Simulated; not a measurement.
**TiH2: what a guessed cell relaxes into**

Where does this trial cell of TiH2 go when cell and atoms are let free?

Computed with an electronic-structure code (DFT PBE, scalar-relativistic, plane waves, PAW, unless a step's input says otherwise).

## (1) Starting point

It takes space group P6_3/mmc (No. 194, hexagonal). Conventional cell: a = 3.570 Å, b = 3.570 Å, c = 5.625 Å, α = 90.00°, β = 90.00°, γ = 120.00°. Ti (site symmetry -6m2) has 12 H at 2.36 to 2.65 Å as nearest neighbours. H (site symmetry 3m) has 4 H at 2.12 to 2.31 Å and 6 Ti at 2.36 to 2.65 Å as nearest neighbours.

Coordinates:

```cif
data_structure
_symmetry_space_group_name_H-M 'P 1'
_symmetry_Int_Tables_number 1
_cell_length_a 3.5704
_cell_length_b 3.5704
_cell_length_c 5.6247
_cell_angle_alpha 90.000
_cell_angle_beta 90.000
_cell_angle_gamma 120.000
_cell_volume 62.10
loop_
_atom_site_label
_atom_site_type_symbol
_atom_site_fract_x
_atom_site_fract_y
_atom_site_fract_z
_atom_site_occupancy
Ti1 Ti 0.00000 0.00000 0.25000 1
Ti2 Ti 0.00000 0.00000 0.75000 1
H1 H 0.33333 0.66667 0.45516 1
H2 H 0.66667 0.33333 0.95516 1
H3 H 0.66667 0.33333 0.54484 1
H4 H 0.33333 0.66667 0.04484 1
```

A structure generator made this guess: species swapped into a database cell of EuIn2 (P6_3/mmc, No. 194), with Ti on the Eu sites and H on the In sites. Lengths come from tabulated atomic sizes and are only a guess.

## (2) Probe: one point on a coarse mesh

The input, input.yaml:

```yaml
crystal:
  lattice:
    - [3.57037989, 0.0, 0.0]
    - [-1.78518995, 3.09203969, 0.0]
    - [0.0, 0.0, 5.62472311]
  atoms:
    - { symbol: Ti, position: [0.0, 0.0, 0.25] }
    - { symbol: Ti, position: [0.0, 0.0, 0.75] }
    - { symbol: H, position: [0.33333333, 0.66666667, 0.45515701] }
    - { symbol: H, position: [0.66666667, 0.33333333, 0.95515701] }
    - { symbol: H, position: [0.66666667, 0.33333333, 0.54484299] }
    - { symbol: H, position: [0.33333333, 0.66666667, 0.04484299] }
basis:
  ecutwfc: 420
kpoints:
  mp_grid: { grid: [6, 6, 4] }
hamiltonian:
  xc: pbe
scf:
  occupations: { method: gaussian, width: 0.1 }
  lower_state_search: "off"
output:
  forces: true
  stress: true
  eigenvalues: true
```

Launch:

```sh
$ dft run input.yaml --threads 1 --pin off --max-ram 2048MiB --backend cpu --events-out ev --progress --plain --runs-dir out
```

Standard output, cut to the lines that bear on the results:

```text
[...]
SCF converged after 7 iterations
Free energy (F): -5060.010398 eV
[...]
E sigma→0 (E₀):  -5059.990418 eV
Entropy (-TS):   -0.039961 eV (-6.660 meV/atom)
Fermi energy:    7.912041 eV
[...]
--- Forces (eV/Å), atoms counted from 1 ---
  atom   1  Ti    -0.00000000    -0.00000000     0.00000000
  atom   2  Ti     0.00000000     0.00000000     0.00000000
  atom   3  H     -0.00000000    -0.00000000    -0.11743002
  atom   4  H      0.00000000     0.00000000    -0.11743002
  atom   5  H      0.00000000     0.00000000     0.11743002
  atom   6  H     -0.00000000    -0.00000000     0.11743002
[...]
--- Stress (GPa, compression-positive) ---
      -26.093021      -0.000000       0.000000
       -0.000000     -26.093021       0.000000
        0.000000       0.000000     -15.629727
  P = ⅓ Tr σ = -22.6053 GPa (-226.053 kbar)
--- Band table (eV; the first three rows and the last of 21) ---
  k-point 0: bands = ["-49.7257", "-49.6682", "-26.0451", "-26.0451", "-25.9974", "-25.9974", "-25.9632", "-25.4963", "-1.0180", "2.1108", "4.8844", "6.6691", "7.6247", "7.6247", "7.9643", "7.9643", "8.3187", "8.3187", "9.4170", "9.8594"]
[...]
```

It took 0.83 s on 1 thread of Intel Xeon 6975P-C (Granite Rapids), shared host; peak memory 0.45 GiB.

The probe gives pressure -22.6 GPa, largest force 0.12 eV/Å, gap on this mesh none (metal). A cheap, loose relaxation comes first.

## (3) Coarse relaxation

input.yaml, as its differences from that of step 2:

```diff
@@ -25 +25,6 @@
   eigenvalues: true
+relax:
+  adjacent_minimum: "off"
+  f_tol: 0.04
+  max_steps: 70
+  cell: { stress_tol: 0.4 }
```

Launch:

```sh
$ dft run input.yaml --threads 1 --pin off --max-ram 2048MiB --backend cpu --events-out ev --progress --plain --runs-dir out
```

Standard output:

```text
Warning: RAYON_NUM_THREADS=1 ignored (pool sized by the plan → 1); use --threads N
Engine: dft, x86_64-unknown-linux-gnu
Pseudopotentials: kind: paw
Pseudopotential: Ti, paw, valence charge 12, recommended cutoff 420 eV (normal), Ti.paw
Pseudopotential: H, paw, valence charge 1, recommended cutoff 420 eV (normal), H.paw
Functional definition: PBE
  parameter kappa = 0.804
  parameter beta = 0.06672455060314922
  exchange = pbe_x(kappa = kappa, mu = beta*pi^2/3)
  correlation = pbe_c(beta = beta)
Crystal: 6 atoms, lattice volume = 62.096 Å³
Basis set: ecut = 420 eV, 1201 PW (Γ), exchange–correlation on 48×48×80 points (8 copies of the dense FFT grid, shifted against one another)
Bands: 20, of which v1, the nominal top of the filled ones, is band 14 counted from 1 (13 counted from 0)
Symmetry: 24 space group operations
Space group: P63/mmc (ITA 194), of the structure as read, at distance tolerance 4.0e-5 Å
k-points: 21 of 144
Non-local potential: Ti, projectors of the file, l = 0: 3, l = 1: 2, l = 2: 3, l = 3: 1
Non-local potential: H, projectors of the file, l = 0: 2, l = 1: 1
PAW form: soft (Blöchl's): semilocal exchange-correlation on the pseudo side does not see the compensation charge
PAW one-centre angular grid: Ti, 590 points (default); XC on 64 Gauss nodes
PAW one-centre angular grid: H, 110 points (default); XC on 64 Gauss nodes
Initial density: superposition of atomic densities (neutral atoms: chi_scale 0, normalization atom), corrected by the library's trained network
Initial wavefunctions: pseudopotential atomic-orbital guess
Functional: x = pbe(κ = 0.804, μ = 0.2195149727645171), c = pbe(β = 0.06672455060314922)
SCF iter   1: F=—  HF=-5060.017882 eV  |F-HF|=—  |Δ(HF+E_count)|=         —  Δρ=1.20e-2  dr2=3.84e-2  ethr=1.77e-3  ⟨swp⟩=4.2  Hψ=1644  notcnv=0
preconditioner: auto → Kerker (q_TF=auto, 2.389 Å⁻¹)  [metal: Δε(μ)=0.053 eV  Ē_g=4.212 eV  σ=0.100 eV  W_gap=0.29  n_scr=22 (ndim 8)  ℏωp=16.3 eV  f_vac=0.000  D(μ)=6.53/eV (n_scr^D=96)]
SCF iter   2: F=—  HF=-5060.009441 eV  |F-HF|=—  |Δ(HF+E_count)|=   8.44e-3  Δρ=4.22e-3  dr2=3.28e-3  ethr=1.37e-4  ⟨swp⟩=1.0  Hψ=588  notcnv=0
SCF iter   3: F=—  HF=-5060.010203 eV  |F-HF|=—  |Δ(HF+E_count)|=   7.62e-4  Δρ=1.55e-3  dr2=5.14e-4  ethr=1.17e-5  ⟨swp⟩=1.0  Hψ=414  notcnv=0
SCF iter   4: F=—  HF=-5060.010433 eV  |F-HF|=—  |Δ(HF+E_count)|=   2.30e-4  Δρ=1.85e-4  dr2=1.61e-5  ethr=1.84e-6  ⟨swp⟩=1.0  Hψ=415  notcnv=0
SCF iter   5: F=—  HF=-5060.010398 eV  |F-HF|=—  |Δ(HF+E_count)|=   3.52e-5  Δρ=6.61e-5  dr2=2.33e-6  ethr=5.76e-8  ⟨swp⟩=2.8  Hψ=645  notcnv=0
SCF iter   6: F=—  HF=-5060.010398 eV  |F-HF|=—  |Δ(HF+E_count)|=   2.96e-7  Δρ=1.80e-5  dr2=1.56e-7  ethr=8.31e-9  ⟨swp⟩=2.6  Hψ=643  notcnv=0
SCF iter   7: F=-5060.010398 eV  HF=-5060.010398 eV  |F-HF|=8.30e-10  |Δ(HF+E_count)|=   3.49e-8  Δρ=4.63e-6  dr2=9.04e-9  ethr=3.57e-10  ⟨swp⟩=4.9  Hψ=1464  notcnv=0
SCF 1 converged in 7 iterations: F = -5060.010398 eV  dr2 = 9.04e-9
relax step   1: F+E_penalty+E_count = -5060.01039789 eV  Δ(F+E_penalty+E_count) = +0.000e0 eV  max|allowed force component| = 1.174e-1 eV/Å  Δτ_max = 0.0000 Å  P = -22.605 GPa  Ω = 62.096 Å³  (7 SCF iters, dr2 threshold 1.00e-7 eV, accepted)
Crystal: 6 atoms, lattice volume = 54.678 Å³
Basis set: ecut = 420 eV, 1087 PW (Γ), exchange–correlation on 48×48×80 points (8 copies of the dense FFT grid, shifted against one another)
Initial density: handed on by an earlier stage of this run
Initial wavefunctions: those handed on with the density
iter 1 solved again at ethr=1.83e-4 eV; its pass at ethr=3.10e-3 eV (dr2=5.12e-2 eV) is discarded
SCF iter   1: F=—  HF=-5061.083649 eV  |F-HF|=—  |Δ(HF+E_count)|=         —  Δρ=9.48e-3  dr2=5.26e-2  ethr=1.83e-4  ⟨swp⟩=1.0  Hψ=2373  notcnv=0
preconditioner: auto → Kerker (q_TF=auto, 2.440 Å⁻¹)  [metal: Δε(μ)=0.023 eV  Ē_g=4.755 eV  σ=0.100 eV  W_gap=0.13  n_scr=22 (ndim 8)  ℏωp=17.4 eV  f_vac=0.000  D(μ)=7.16/eV (n_scr^D=110)]
SCF iter   2: F=—  HF=-5061.074796 eV  |F-HF|=—  |Δ(HF+E_count)|=   8.85e-3  Δρ=3.79e-3  dr2=7.43e-3  ethr=1.83e-4  ⟨swp⟩=2.0  Hψ=624  notcnv=0
SCF iter   3: F=—  HF=-5061.074114 eV  |F-HF|=—  |Δ(HF+E_count)|=   6.82e-4  Δρ=1.09e-3  dr2=4.80e-4  ethr=2.65e-5  ⟨swp⟩=2.0  Hψ=511  notcnv=0
SCF iter   4: F=—  HF=-5061.074140 eV  |F-HF|=—  |Δ(HF+E_count)|=   2.66e-5  Δρ=2.09e-4  dr2=2.29e-5  ethr=1.72e-6  ⟨swp⟩=2.2  Hψ=523  notcnv=0
SCF iter   5: F=—  HF=-5061.074141 eV  |F-HF|=—  |Δ(HF+E_count)|=   7.99e-7  Δρ=4.18e-5  dr2=7.65e-7  ethr=8.18e-8  ⟨swp⟩=2.0  Hψ=527  notcnv=0
SCF iter   6: F=-5061.074141 eV  HF=-5061.074141 eV  |F-HF|=2.96e-8  |Δ(HF+E_count)|=   1.06e-8  Δρ=1.14e-5  dr2=5.37e-8  ethr=2.14e-9  ⟨swp⟩=5.0  Hψ=1616  notcnv=0
SCF 2 converged in 6 iterations: F = -5061.074141 eV  dr2 = 5.37e-8
relax step   2: F+E_penalty+E_count = -5061.07414122 eV  Δ(F+E_penalty+E_count) = -1.064e0 eV  max|allowed force component| = 6.809e-2 eV/Å  Δτ_max = 0.0066 Å  P = -19.425 GPa  Ω = 54.678 Å³  energy of the carried Pulay correction = +5.507e-3 eV  (6 SCF iters, dr2 threshold 6.00e-7 eV, accepted)
Crystal: 6 atoms, lattice volume = 48.561 Å³
Basis set: ecut = 420 eV, 967 PW (Γ), exchange–correlation on 48×48×80 points (8 copies of the dense FFT grid, shifted against one another)
iter 1 solved again at ethr=2.74e-4 eV; its pass at ethr=3.10e-3 eV (dr2=7.66e-2 eV) is discarded
SCF iter   1: F=—  HF=-5061.872782 eV  |F-HF|=—  |Δ(HF+E_count)|=         —  Δρ=1.21e-2  dr2=7.78e-2  ethr=2.74e-4  ⟨swp⟩=1.0  Hψ=2418  notcnv=0
preconditioner: auto → Kerker (q_TF=auto, 2.489 Å⁻¹)  [metal: Δε(μ)=0.077 eV  Ē_g=5.272 eV  σ=0.100 eV  W_gap=0.41  n_scr=10 (ndim 8)  ℏωp=18.5 eV  f_vac=0.000  D(μ)=4.90/eV (n_scr^D=66)]
SCF iter   2: F=—  HF=-5061.857856 eV  |F-HF|=—  |Δ(HF+E_count)|=   1.49e-2  Δρ=5.41e-3  dr2=1.41e-2  ethr=2.74e-4  ⟨swp⟩=2.0  Hψ=626  notcnv=0
SCF iter   3: F=—  HF=-5061.855790 eV  |F-HF|=—  |Δ(HF+E_count)|=   2.07e-3  Δρ=1.65e-3  dr2=9.83e-4  ethr=5.03e-5  ⟨swp⟩=2.0  Hψ=505  notcnv=0
SCF iter   4: F=—  HF=-5061.855789 eV  |F-HF|=—  |Δ(HF+E_count)|=   1.11e-6  Δρ=3.12e-4  dr2=4.43e-5  ethr=3.51e-6  ⟨swp⟩=2.1  Hψ=523  notcnv=0
SCF iter   5: F=—  HF=-5061.855775 eV  |F-HF|=—  |Δ(HF+E_count)|=   1.41e-5  Δρ=8.00e-5  dr2=2.15e-6  ethr=1.58e-7  ⟨swp⟩=2.0  Hψ=536  notcnv=0
SCF iter   6: F=-5061.855775 eV  HF=-5061.855775 eV  |F-HF|=1.99e-8  |Δ(HF+E_count)|=   1.74e-8  Δρ=2.10e-5  dr2=1.14e-7  ethr=2.14e-9  ⟨swp⟩=5.1  Hψ=1821  notcnv=0
SCF 3 converged in 6 iterations: F = -5061.855775 eV  dr2 = 1.14e-7
relax step   3: F+E_penalty+E_count = -5061.85577452 eV  Δ(F+E_penalty+E_count) = -7.816e-1 eV  max|allowed force component| = 1.179e-2 eV/Å  Δτ_max = 0.0029 Å  P = -13.341 GPa  Ω = 48.561 Å³  energy of the carried Pulay correction = +1.061e-2 eV  (6 SCF iters, dr2 threshold 6.00e-7 eV, accepted)
[... from here on, the SCF cycles and remarks between the steps are left out ...]
relax step   4: F+E_penalty+E_count = -5062.29662220 eV  Δ(F+E_penalty+E_count) = -4.408e-1 eV  max|allowed force component| = 4.752e-2 eV/Å  Δτ_max = 0.0469 Å  P = -7.723 GPa  Ω = 45.575 Å³  energy of the carried Pulay correction = +1.331e-2 eV  (6 SCF iters, dr2 threshold 6.00e-7 eV, accepted)
relax step   5: F+E_penalty+E_count = -5062.35434032 eV  Δ(F+E_penalty+E_count) = -5.772e-2 eV  max|allowed force component| = 7.987e-2 eV/Å  Δτ_max = 0.0503 Å  P = +3.153 GPa  Ω = 42.228 Å³  energy of the carried Pulay correction = +1.652e-2 eV  (6 SCF iters, dr2 threshold 6.00e-7 eV, accepted)
relax step   6: F+E_penalty+E_count = -5062.37989173 eV  Δ(F+E_penalty+E_count) = -2.555e-2 eV  max|allowed force component| = 2.091e-2 eV/Å  Δτ_max = 0.0549 Å  P = -1.081 GPa  Ω = 42.914 Å³  energy of the carried Pulay correction = +1.584e-2 eV  (6 SCF iters, dr2 threshold 6.00e-7 eV, accepted)
relax step   7: F+E_penalty+E_count = -5062.38570932 eV  Δ(F+E_penalty+E_count) = -5.818e-3 eV  max|allowed force component| = 1.517e-2 eV/Å  Δτ_max = 0.0349 Å  P = -0.722 GPa  Ω = 42.461 Å³  energy of the carried Pulay correction = +1.629e-2 eV  (6 SCF iters, dr2 threshold 6.00e-7 eV, accepted)
relax step   8: F+E_penalty+E_count = -5062.38900189 eV  Δ(F+E_penalty+E_count) = -3.293e-3 eV  max|allowed force component| = 6.049e-3 eV/Å  Δτ_max = 0.0352 Å  P = -0.331 GPa  Ω = 42.052 Å³  energy of the carried Pulay correction = +1.669e-2 eV  (6 SCF iters, dr2 threshold 6.00e-7 eV, accepted)
relax step   9: F+E_penalty+E_count = -5062.39020692 eV  Δ(F+E_penalty+E_count) = -1.205e-3 eV  max|allowed force component| = 6.432e-3 eV/Å  Δτ_max = 0.0333 Å  P = +0.209 GPa  Ω = 41.657 Å³  energy of the carried Pulay correction = +1.709e-2 eV  (6 SCF iters, dr2 threshold 6.00e-7 eV, accepted)
relax step  10: F+E_penalty+E_count = -5062.39035071 eV  Δ(F+E_penalty+E_count) = -1.438e-4 eV  max|allowed force component| = 3.961e-4 eV/Å  Δτ_max = 0.0058 Å  P = +0.001 GPa  Ω = 41.685 Å³  energy of the carried Pulay correction = +1.706e-2 eV  (6 SCF iters, dr2 threshold 6.00e-7 eV, accepted)
Basis set: ecut = 420 eV, 799 PW (Γ), exchange–correlation on 40×40×80 points (8 copies of the dense FFT grid, shifted against one another)
Initial wavefunctions: pseudopotential atomic-orbital guess (no wavefunctions were taken with the density)
iter 1 solved again at ethr=6.30e-8 eV; its pass at ethr=3.10e-3 eV (dr2=1.76e-5 eV) is discarded
SCF iter   1: F=—  HF=-5062.382361 eV  |F-HF|=—  |Δ(HF+E_count)|=         —  Δρ=6.43e-4  dr2=1.78e-5  ethr=6.30e-8  ⟨swp⟩=2.2  Hψ=2489  notcnv=0
preconditioner: auto → Kerker (q_TF=auto, 2.553 Å⁻¹)  [metal: Δε(μ)=0.089 eV  Ē_g=5.845 eV  σ=0.100 eV  W_gap=0.44  n_scr=10 (ndim 8)  ℏωp=19.9 eV  f_vac=0.000  D(μ)=1.93/eV (n_scr^D=22)]
SCF iter   2: F=—  HF=-5062.382407 eV  |F-HF|=—  |Δ(HF+E_count)|=   4.56e-5  Δρ=3.38e-4  dr2=4.67e-6  ethr=6.30e-8  ⟨swp⟩=2.3  Hψ=566  notcnv=0
SCF iter   3: F=—  HF=-5062.382436 eV  |F-HF|=—  |Δ(HF+E_count)|=   2.89e-5  Δρ=3.86e-5  dr2=8.22e-8  ethr=1.67e-8  ⟨swp⟩=2.0  Hψ=536  notcnv=0
SCF iter   4: F=—  HF=-5062.382437 eV  |F-HF|=—  |Δ(HF+E_count)|=   1.79e-6  Δρ=3.78e-6  dr2=1.99e-9  ethr=2.94e-10  ⟨swp⟩=2.0  Hψ=667  notcnv=0
iter 5 did not close the SCF: its close was put off for the readings that it lacked (scf_convergence_deferred on its scf_iter line)
SCF iter   5: F=-5062.382437 eV  HF=-5062.382437 eV  |F-HF|=2.46e-11  |Δ(HF+E_count)|=   5.33e-9  Δρ=6.64e-7  dr2=1.43e-10  ethr=7.10e-12  ⟨swp⟩=2.5  Hψ=704  notcnv=0
SCF iter   6: F=-5062.382437 eV  HF=-5062.382437 eV  |F-HF|=2.73e-12  |Δ(HF+E_count)|=  1.91e-11  Δρ=1.42e-7  dr2=4.65e-12  ethr=1.00e-12  ⟨swp⟩=2.0  Hψ=1115  notcnv=0
SCF 11 converged in 6 iterations: F = -5062.382437 eV  dr2 = 4.65e-12
relax step  11: F+E_penalty+E_count = -5062.38243734 eV  Δ(F+E_penalty+E_count) = +7.913e-3 eV  max|allowed force component| = 1.661e-3 eV/Å  Δτ_max = 0.0000 Å  P = -0.094 GPa  Ω = 41.685 Å³  stress off target by 1.14e-1 GPa  SCF on the basis re-selected at this cell (its energy is not comparable with the rows above)  (6 SCF iters)
basis re-selected at this cell: Δ(F+E_penalty+E_count) = +7.913e-3 eV, ΔP = -0.095 GPa vs the last step (what re-selecting the basis moved, of the pressure what is left beyond the Pulay correction that the steps carried, after the strain that the cell walked since its last selection, with what the two solves' SCF thresholds leave and, on support functions, any second-order correction that the steps lacked; it is no measure of the basis error at this ecutwfc). The dense FFT grid was sized anew with the basis: this SCF ran on 20×20×40 points, the steps before it on 24×24×40, so part of this shift can come from that change (see relax.cell in the input reference). This SCF's stress stands 1.14e-1 GPa from its target on what of the cell is left free (relax.cell.stress_tol is 4.00e-1 GPa) and its largest allowed force component is 1.66e-3 eV/Å (relax.f_tol is 4.00e-2 eV/Å): within both
SCF converged after 6 iterations
Free energy (F): -5062.382437 eV
Harris-Foulkes:  -5062.382437 eV  (|F-HF|=2.73e-12)
Internal energy: -5062.372799 eV  (E = F + TS)
E sigma→0 (E₀):  -5062.377618 eV
Entropy (-TS):   -0.009638 eV (-1.606 meV/atom)
Fermi energy:    13.096365 eV
--- Per-component energies (eV) ---
  E_band       = -313.651460
  E_kinetic    = 604.691826
  E_local      = -1690.910947  (includes V_loc(G=0)·N_el)
  E_nonlocal   = 23.531045
  E_hartree    = 694.666353
  E_xc         = -233.386231
  E_vxc        = -293.971569  (∫ρ·V_xc dr)
  E_paw        = -2098.522637  (= ΣΔE_a)
  E_vpaw       = -346.320224  (= ΣTr[D̂ρ^β])
  E_aug_tail   = -0.004365  (compensation charges beyond the density's cutoff)
  E_ewald      = -2362.437843
  E_smearing   = -0.009638  (= −TS)
  E_closure    = 0.000000  (closes the sum)
  Σ components = -5062.382437   (vs F -5062.382437, Δ=0.00e0)
--- Forces (eV/Å), atoms counted from 1 ---
  atom   1  Ti    -0.00000000     0.00000000     0.00000000
  atom   2  Ti     0.00000000    -0.00000000     0.00000000
  atom   3  H     -0.00000000     0.00000000     0.00166089
  atom   4  H      0.00000000    -0.00000000     0.00166089
  atom   5  H      0.00000000    -0.00000000    -0.00166089
  atom   6  H     -0.00000000     0.00000000    -0.00166089
  max |Σ_I F_I| component: 9.25e-18 eV/Å
--- Stress (GPa, compression-positive) ---
       -0.113840       0.000000       0.000000
        0.000000      -0.113840      -0.000000
        0.000000      -0.000000      -0.054098
  P = ⅓ Tr σ = -0.0939 GPa (-0.939 kbar)
--- Band table (eV; the first three rows and the last of 21) ---
  k-point 0: bands = ["-44.0430", "-43.9615", "-20.5890", "-20.1178", "-20.1178", "-20.0612", "-20.0612", "-19.9403", "1.5372", "4.5706", "8.9841", "11.2550", "13.0239", "13.0239", "13.6828", "13.6828", "14.0779", "14.0779", "15.8341", "15.8341"]
  k-point 1: bands = ["-44.0312", "-43.9736", "-20.4972", "-20.1095", "-20.1095", "-20.0695", "-20.0695", "-20.0387", "1.8515", "3.8794", "9.8015", "11.3079", "13.1130", "13.1130", "13.5781", "13.5781", "14.2968", "14.2968", "15.5282", "15.5282"]
  k-point 2: bands = ["-44.0025", "-44.0025", "-20.2712", "-20.2712", "-20.0896", "-20.0896", "-20.0896", "-20.0896", "2.7188", "2.7188", "10.9837", "10.9837", "13.3378", "13.3378", "13.3378", "13.3378", "14.8705", "14.8705", "14.8705", "14.8705"]
  k-point 20: bands = ["-43.9216", "-43.9216", "-20.4274", "-20.4274", "-20.4124", "-20.4124", "-20.1696", "-20.1696", "6.7978", "6.7978", "7.2185", "7.2185", "13.2592", "13.2592", "13.3220", "13.3220", "13.3725", "13.3725", "17.1656", "17.1656"]
--- Relaxed structure (10 steps of the walk, 10 accepted, 1 SCFs on fresh bases) ---
  F+E_penalty+E_count = -5062.38243734 eV   max|allowed force component| = 1.661e-3 eV/Å   (the final SCF, on the basis selected at the relaxed cell)
  cell:  # Å, volume = 41.6847 Å³
    - [2.9549793157372912, 2.3891827327454217e-9, 0.0]
    - [-1.477489659937739, 2.5590871538914604, 0.0]
    - [0.0, 0.0, 5.512348757012117]
  atoms:
    - { symbol: Ti, position: [-6.207896286172388e-33, -4.806241887981642e-33, 0.24999999999999997] }
    - { symbol: Ti, position: [6.516385684181156e-33, 4.792400395491784e-33, 0.75] }
    - { symbol: H, position: [0.33333333333333337, 0.6666666666666666, 0.46536966474064395] }
    - { symbol: H, position: [0.6666666666666666, 0.33333333333333337, 0.9653696647406438] }
    - { symbol: H, position: [0.6666666666666666, 0.33333333333333337, 0.5346303352593559] }
    - { symbol: H, position: [0.33333333333333337, 0.6666666666666666, 0.03463033525935597] }
```

Wall time 9.5 s (1 thread of Intel Xeon 6975P-C (Granite Rapids), shared host); peak memory 0.48 GiB.

The steps of the relaxation:

| step | energy from step 1 (eV/cell) | largest force component (eV/Å) | pressure (GPa) | volume (Å³) |
| --- | --- | --- | --- | --- |
| 1 | 0.0000 | 0.1174 | -22.61 | 62.10 |
| 2 | -1.0637 | 0.0681 | -19.42 | 54.68 |
| 3 | -1.8454 | 0.0118 | -13.34 | 48.56 |
| 4 | -2.2862 | 0.0475 | -7.72 | 45.58 |
| 5 | -2.3439 | 0.0799 | 3.15 | 42.23 |
| 6 | -2.3695 | 0.0209 | -1.08 | 42.91 |
| 7 | -2.3753 | 0.0152 | -0.72 | 42.46 |
| 8 | -2.3786 | 0.0060 | -0.33 | 42.05 |
| 9 | -2.3798 | 0.0064 | 0.21 | 41.66 |
| 10 | -2.3800 | 0.0004 | 0.00 | 41.68 |
| 11 | -2.3720 | 0.0017 | -0.09 | 41.68 |

Step 1 is the start. Step 11 repeats the geometry before it on a plane-wave basis chosen anew for that cell, so its energy need not be comparable with the rows above.

|  | before | after | change |
| --- | --- | --- | --- |
| a (Å) | 3.570 | 2.955 | -17.2 % |
| b (Å) | 3.570 | 2.955 | -17.2 % |
| c (Å) | 5.625 | 5.512 | -2.0 % |
| volume (Å³/atom) | 10.35 | 6.95 | -32.9 % |
| shortest distance (Å) | 2.122 | 1.748 | -17.6 % |
| space group (0.01 Å) | P6_3/mmc | P6_3/mmc | same |

The run keeps the 24 symmetry operations of the start, so it could not have lowered the symmetry.

(Continued in part 2 of 3.)
